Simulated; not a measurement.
# CO2: field gradients as cell or settings change, part 2 of 3

Aim: follow the field gradients at the nuclei of CO2 through further changes. The cell is a COD entry. Its positions were relaxed in an earlier run. Planned: a check of algorithm; atom 10 (O) moved by 0.15 Å; all 8 O of one site replaced by S, ions relaxed.

DFT, PBE, plane-wave PAW, default files, scalar-relativistic, as far as a step names no other. Earlier steps stand in the parts before.

**3. Atom 10 (O) moved by 0.15 Å**

Input file input.yaml:

```yaml
crystal:
  lattice:
    - [5.62, 0.0, 0.0]
    - [0.0, 5.62, 0.0]
    - [0.0, 0.0, 5.62]
  atoms:
    - { symbol: C, position: [0.0, 0.0, 0.0] }
    - { symbol: C, position: [0.5, 0.0, 0.5] }
    - { symbol: C, position: [0.5, 0.5, 0.0] }
    - { symbol: C, position: [0.0, 0.5, 0.5] }
    - { symbol: O, position: [0.1200165074, 0.1200165074, 0.1200165074] }
    - { symbol: O, position: [0.3799834926, 0.8799834926, 0.6200165074] }
    - { symbol: O, position: [0.6200165074, 0.3799834926, 0.8799834926] }
    - { symbol: O, position: [0.8799834926, 0.6200165074, 0.3799834926] }
    - { symbol: O, position: [0.8799834926, 0.8799834926, 0.8799834926] }
    - { symbol: O, position: [0.6200165074, 0.1200165074, 0.4066738841] }
    - { symbol: O, position: [0.3799834926, 0.6200165074, 0.1200165074] }
    - { symbol: O, position: [0.1200165074, 0.3799834926, 0.6200165074] }
kpoints:
  mp_grid: { grid: [4, 4, 4] }
scf:
  occupations: { method: fermi_dirac, width: 0.02 }
hamiltonian:
  xc: pbe
  pseudopotentials: { kind: paw }
output:
  forces: true
  stress: true
  populations: true
  efg: { quadrupole_moments_barn: { O: -0.02558 }, contact_densities: true }
```

Launch:

```bash
> dft run input.yaml --threads 1 --pin off --max-ram 2560MiB --backend cpu --events-out ev --progress --plain --runs-dir out
```

Log:

```text
Warning: RAYON_NUM_THREADS=1 ignored (pool sized by the plan → 1); use --threads N
Engine: dft, aarch64-unknown-linux-gnu
Pseudopotentials: kind: paw
Pseudopotential: C, paw, valence charge 4, recommended cutoff 420 eV (normal), C.paw
Pseudopotential: O, paw, valence charge 6, recommended cutoff 420 eV (normal), O.paw
Functional definition: PBE
  parameter kappa = 0.804
  parameter beta = 0.06672455060314922
  exchange = pbe_x(kappa = kappa, mu = beta*pi^2/3)
  correlation = pbe_c(beta = beta)
Crystal: 12 atoms, lattice volume = 177.504 Å³
Basis set: ecut = 420 eV, 3431 PW (Γ), exchange–correlation on 80×80×80 points (8 copies of the dense FFT grid, shifted against one another)
Bands: 44, of which v1, the nominal top of the filled ones, is band 32 counted from 1 (31 counted from 0)
Symmetry: 1 space group operations
Space group: P1 (ITA 1), of the structure as read, at distance tolerance 5.6e-5 Å
k-points: 36 of 64 (time reversal used)
Non-local potential: C, projectors of the file, l = 0: 2, l = 1: 2, l = 2: 1
Non-local potential: O, projectors of the file, l = 0: 2, l = 1: 2, l = 2: 1
PAW form: soft (Blöchl's): semilocal exchange-correlation on the pseudo side does not see the compensation charge
PAW one-centre angular grid: C, 110 points (default); XC on 64 Gauss nodes
PAW one-centre angular grid: O, 110 points (default); XC on 64 Gauss nodes
Initial density: superposition of atomic densities (neutral atoms: chi_scale 0, normalization atom), corrected by the library's trained network
Initial wavefunctions: pseudopotential atomic-orbital guess
Functional: x = pbe(κ = 0.804, μ = 0.2195149727645171), c = pbe(β = 0.06672455060314922)
SCF iter   1: F=—  HF=-5539.185417 eV  |F-HF|=—  |Δ(HF+E_count)|=         —  Δρ=5.64e-3  dr2=3.29e-2  ethr=1.77e-3  ⟨swp⟩=6.9  Hψ=6978  notcnv=0  defer=8
preconditioner: auto → Resta (q_TF=auto, 2.302 Å⁻¹)  ε∞=2.9  [insulator: Δε(μ)=6.772 eV  Ē_g=16.150 eV  σ=0.020 eV  W_gap=1.00  n_scr=32 (ndim 8)  ℏωp=22.3 eV  f_vac=0.179  D(μ)=0.00/eV (n_scr^D=0)  ε∞_Penn≈2.9]
SCF iter   2: F=—  HF=-5539.187360 eV  |F-HF|=—  |Δ(HF+E_count)|=   1.94e-3  Δρ=2.34e-3  dr2=3.64e-3  ethr=5.15e-5  ⟨swp⟩=2.2  Hψ=3145  notcnv=0  defer=152
SCF iter   3: F=—  HF=-5539.188701 eV  |F-HF|=—  |Δ(HF+E_count)|=   1.34e-3  Δρ=1.12e-3  dr2=9.09e-4  ethr=5.69e-6  ⟨swp⟩=3.0  Hψ=2715  notcnv=0  defer=152
SCF iter   4: F=—  HF=-5539.189622 eV  |F-HF|=—  |Δ(HF+E_count)|=   9.20e-4  Δρ=6.38e-4  dr2=4.35e-4  ethr=1.42e-6  ⟨swp⟩=2.1  Hψ=2584  notcnv=0  defer=152
SCF iter   5: F=—  HF=-5539.189734 eV  |F-HF|=—  |Δ(HF+E_count)|=   1.13e-4  Δρ=1.16e-4  dr2=2.88e-5  ethr=6.80e-7  ⟨swp⟩=2.3  Hψ=2581  notcnv=0  defer=152
SCF iter   6: F=—  HF=-5539.189760 eV  |F-HF|=—  |Δ(HF+E_count)|=   2.56e-5  Δρ=4.34e-5  dr2=3.91e-6  ethr=4.50e-8  ⟨swp⟩=2.6  Hψ=2511  notcnv=0  defer=152
SCF iter   7: F=—  HF=-5539.189762 eV  |F-HF|=—  |Δ(HF+E_count)|=   2.52e-6  Δρ=2.37e-5  dr2=8.29e-7  ethr=6.11e-9  ⟨swp⟩=2.0  Hψ=2583  notcnv=0  defer=152
SCF iter   8: F=-5539.189763 eV  HF=-5539.189763 eV  |F-HF|=6.25e-8  |Δ(HF+E_count)|=   2.68e-7  Δρ=8.88e-6  dr2=9.77e-8  ethr=1.56e-10  ⟨swp⟩=9.5  Hψ=7613  notcnv=0
SCF 1 converged in 8 iterations: F = -5539.189763 eV  dr2 = 9.77e-8
SCF converged after 8 iterations
Free energy (F): -5539.189763 eV
Harris-Foulkes:  -5539.189763 eV  (|F-HF|=6.25e-8)
Internal energy: -5539.189763 eV  (E = F + TS)
E sigma→0 (E₀):  -5539.189763 eV
Fermi energy:    1.277290 eV
--- Per-component energies (eV) ---
  E_band       = -599.955317
  E_kinetic    = 1746.639436
  E_local      = -4847.485559  (includes V_loc(G=0)·N_el)
  E_nonlocal   = 502.253400
  E_hartree    = 1642.356386
  E_xc         = -766.795316
  E_vxc        = -969.109106  (∫ρ·V_xc dr)
  E_paw        = -1665.034645  (= ΣΔE_a)
  E_vpaw       = -316.981996  (= ΣTr[D̂ρ^β])
  E_aug_tail   = 0.019780  (compensation charges beyond the density's cutoff)
  E_ewald      = -2151.143244
  E_smearing   = -0.000000  (= −TS)
  E_closure    = 0.000000  (closes the sum)
  Σ components = -5539.189763   (vs F -5539.189763, Δ=0.00e0)
--- Forces (eV/Å), atoms counted from 1 ---
  atom   1  C      0.00732907    -0.03792849    -0.05677540
  atom   2  C     -5.47644939    -5.47715748     5.26131685
  atom   3  C     -0.00504885     0.02873653    -0.02966524
  atom   4  C      0.04404336     0.01669110     0.03056655
  atom   5  O      0.02779402     0.02923353     0.04354414
  atom   6  O     -0.62728993    -0.62719109     0.07304895
  atom   7  O      0.01523873    -0.02682866     0.02810445
  atom   8  O     -0.02883704     0.01393395    -0.02503352
  atom   9  O     -0.01275934     0.00743272     0.02437183
  atom  10  O      6.07164517     6.06884488    -5.36574826
  atom  11  O     -0.00728573     0.01213975     0.02229173
  atom  12  O     -0.00837329    -0.00783874    -0.00601612
  max |Σ_I F_I| component: 6.80e-5 eV/Å
--- Stress (GPa, compression-positive) ---
        5.376231       4.076016      -3.276600
        4.076016       5.420287      -3.202477
       -3.276607      -3.202484       3.894280
  P = ⅓ Tr σ = 4.8969 GPa (48.969 kbar)
--- PAW observables at the nuclei: V_zz in 10²¹ V/m², potentials from the cell's mean, atoms counted from 1 ---
  atom   1  C  V_zz =    -2.924197   η = 0.0030   by run symmetry: allowed
            electrostatic potential = -404.498312 V   contact ρ = 869.146474 e/Å³
  atom   2  C  V_zz =    -3.162218   η = 0.0030   by run symmetry: allowed
            electrostatic potential = -405.213060 V   contact ρ = 869.798923 e/Å³
  atom   3  C  V_zz =    -2.927538   η = 0.0030   by run symmetry: allowed
            electrostatic potential = -404.507072 V   contact ρ = 869.151356 e/Å³
  atom   4  C  V_zz =    -2.925225   η = 0.0022   by run symmetry: allowed
            electrostatic potential = -404.522977 V   contact ρ = 869.145803 e/Å³
  atom   5  O  V_zz =    +7.205086   η = 0.0076   by run symmetry: allowed   C_q = -4.4565 MHz
            electrostatic potential = -613.706032 V   contact ρ = 2159.296506 e/Å³
  atom   6  O  V_zz =    +8.390663   η = 0.0153   by run symmetry: allowed   C_q = -5.1898 MHz
            electrostatic potential = -614.170848 V   contact ρ = 2158.877513 e/Å³
  atom   7  O  V_zz =    +7.151906   η = 0.0099   by run symmetry: allowed   C_q = -4.4236 MHz
            electrostatic potential = -613.720299 V   contact ρ = 2159.352631 e/Å³
  atom   8  O  V_zz =    +7.206820   η = 0.0034   by run symmetry: allowed   C_q = -4.4576 MHz
            electrostatic potential = -613.734570 V   contact ρ = 2159.293720 e/Å³
  atom   9  O  V_zz =    +7.152714   η = 0.0057   by run symmetry: allowed   C_q = -4.4241 MHz
            electrostatic potential = -613.721153 V   contact ρ = 2159.370888 e/Å³
  atom  10  O  V_zz =    +2.866103   η = 0.1165   by run symmetry: allowed   C_q = -1.7727 MHz
            electrostatic potential = -613.858237 V   contact ρ = 2158.404709 e/Å³
  atom  11  O  V_zz =    +7.165733   η = 0.0061   by run symmetry: allowed   C_q = -4.4322 MHz
            electrostatic potential = -613.723540 V   contact ρ = 2159.352928 e/Å³
  atom  12  O  V_zz =    +7.165888   η = 0.0076   by run symmetry: allowed   C_q = -4.4323 MHz
            electrostatic potential = -613.746158 V   contact ρ = 2159.353469 e/Å³
--- Band table (eV; the first three rows and the last of 36) ---
  k-point 0: bands = ["-23.4189", "-22.5983", "-22.4526", "-22.4358", "-21.5423", "-21.5412", "-21.5268", "-21.4829", "-7.4264", "-7.4147", "-7.3076", "-7.1875", "-6.9513", "-6.9371", "-6.7671", "-6.2900", "-6.2712", "-6.0179", "-6.0038", "-5.9949", "-5.9327", "-5.5883", "-5.5778", "-5.4950", "-2.8994", "-2.8733", "-2.8438", "-2.3603", "-2.3377", "-2.3171", "-2.1485", "-2.1440", "4.6665", "5.8614", "5.9616", "5.9752", "6.2648", "6.3055", "6.6930", "7.0207", "7.1595", "8.6800", "8.7095", "9.2166"]
  k-point 1: bands = ["-23.4173", "-22.5828", "-22.4557", "-22.4519", "-21.5529", "-21.5277", "-21.5221", "-21.4891", "-7.4837", "-7.4735", "-7.3935", "-7.2512", "-6.8011", "-6.7543", "-6.6200", "-6.2988", "-6.2795", "-6.0811", "-6.0283", "-5.9930", "-5.8946", "-5.7120", "-5.6477", "-5.5711", "-2.8033", "-2.7707", "-2.7468", "-2.3872", "-2.3622", "-2.2945", "-2.2381", "-2.1620", "5.0546", "5.8421", "5.9598", "6.0602", "6.1896", "6.2995", "6.5905", "6.9305", "7.0755", "7.8486", "8.9981", "9.3378"]
  k-point 2: bands = ["-23.4156", "-22.5602", "-22.4817", "-22.4520", "-21.5568", "-21.5197", "-21.5140", "-21.4994", "-7.5222", "-7.5077", "-7.4711", "-7.2957", "-6.6388", "-6.5150", "-6.4543", "-6.3969", "-6.3269", "-6.0903", "-6.0581", "-6.0181", "-5.8913", "-5.7858", "-5.7394", "-5.6819", "-2.6941", "-2.6255", "-2.5216", "-2.4836", "-2.4627", "-2.3781", "-2.2506", "-2.1867", "5.7771", "5.9357", "6.0307", "6.0744", "6.2605", "6.2620", "6.3025", "6.4887", "6.9507", "7.1271", "9.3520", "9.7439"]
  k-point 35: bands = ["-23.4127", "-22.5069", "-22.5014", "-22.4806", "-21.5353", "-21.5324", "-21.5265", "-21.5065", "-7.3806", "-7.3786", "-7.3594", "-7.2157", "-7.0134", "-7.0081", "-6.8652", "-6.8009", "-6.0124", "-5.9984", "-5.7313", "-5.7256", "-5.7128", "-5.7071", "-5.6792", "-5.6631", "-2.4946", "-2.4911", "-2.4889", "-2.4821", "-2.4643", "-2.4617", "-2.4026", "-2.3911", "5.7940", "5.7996", "5.9751", "6.0595", "6.6846", "6.6907", "6.8826", "7.1599", "7.5027", "7.5191", "7.5490", "8.3249"]
--- Löwdin populations: 12 sites ---
  site symbol       q [e]
     0      C      3.2219
     1      C      3.2039
     2      C      3.2225
     3      C      3.2218
     4      O      6.2765
     5      O      6.3180
     6      O      6.2746
     7      O      6.2766
     8      O      6.2726
     9      O      6.2300
    10      O      6.2742
    11      O      6.2735
  spilling = 0.014592 (of n_electrons = 64.000000)
```

It took 29 s on 1 thread of Arm Neoverse V2, shared host; peak memory 0.45 GiB.

The run ends with gap on the mesh 6.81 eV, largest force 10.124 eV/Å, pressure 4.9 GPa.

Against step 1 (V_zz in 10²¹ V/m²):

```tsv
site	atoms	V_zz, PBE relaxed	V_zz, moved	η, PBE relaxed	η, moved
C	1	-2.93	-2.92	0.00	0.00
C	2	-2.93	-3.16	0.00	0.00
C	3	-2.93	-2.93	0.00	0.00
C	4	-2.93	-2.93	0.00	0.00
O	5	7.17	7.21	0.00	0.01
O	6	7.17	8.39	0.00	0.02
O	7	7.17	7.15	0.00	0.01
O	8	7.17	7.21	0.00	0.00
O	9	7.17	7.15	0.00	0.01
O	10	7.17	2.87	0.00	0.12
O	11	7.17	7.17	0.00	0.01
O	12	7.17	7.17	0.00	0.01
```

The sizes of the gradients above 0.15 moved by 0.3 % in the median, 60 % at the site that moves most (small gradients counted from 0.15; O, 7.17 to 2.87).

(Part 2 of 3 ends here.)
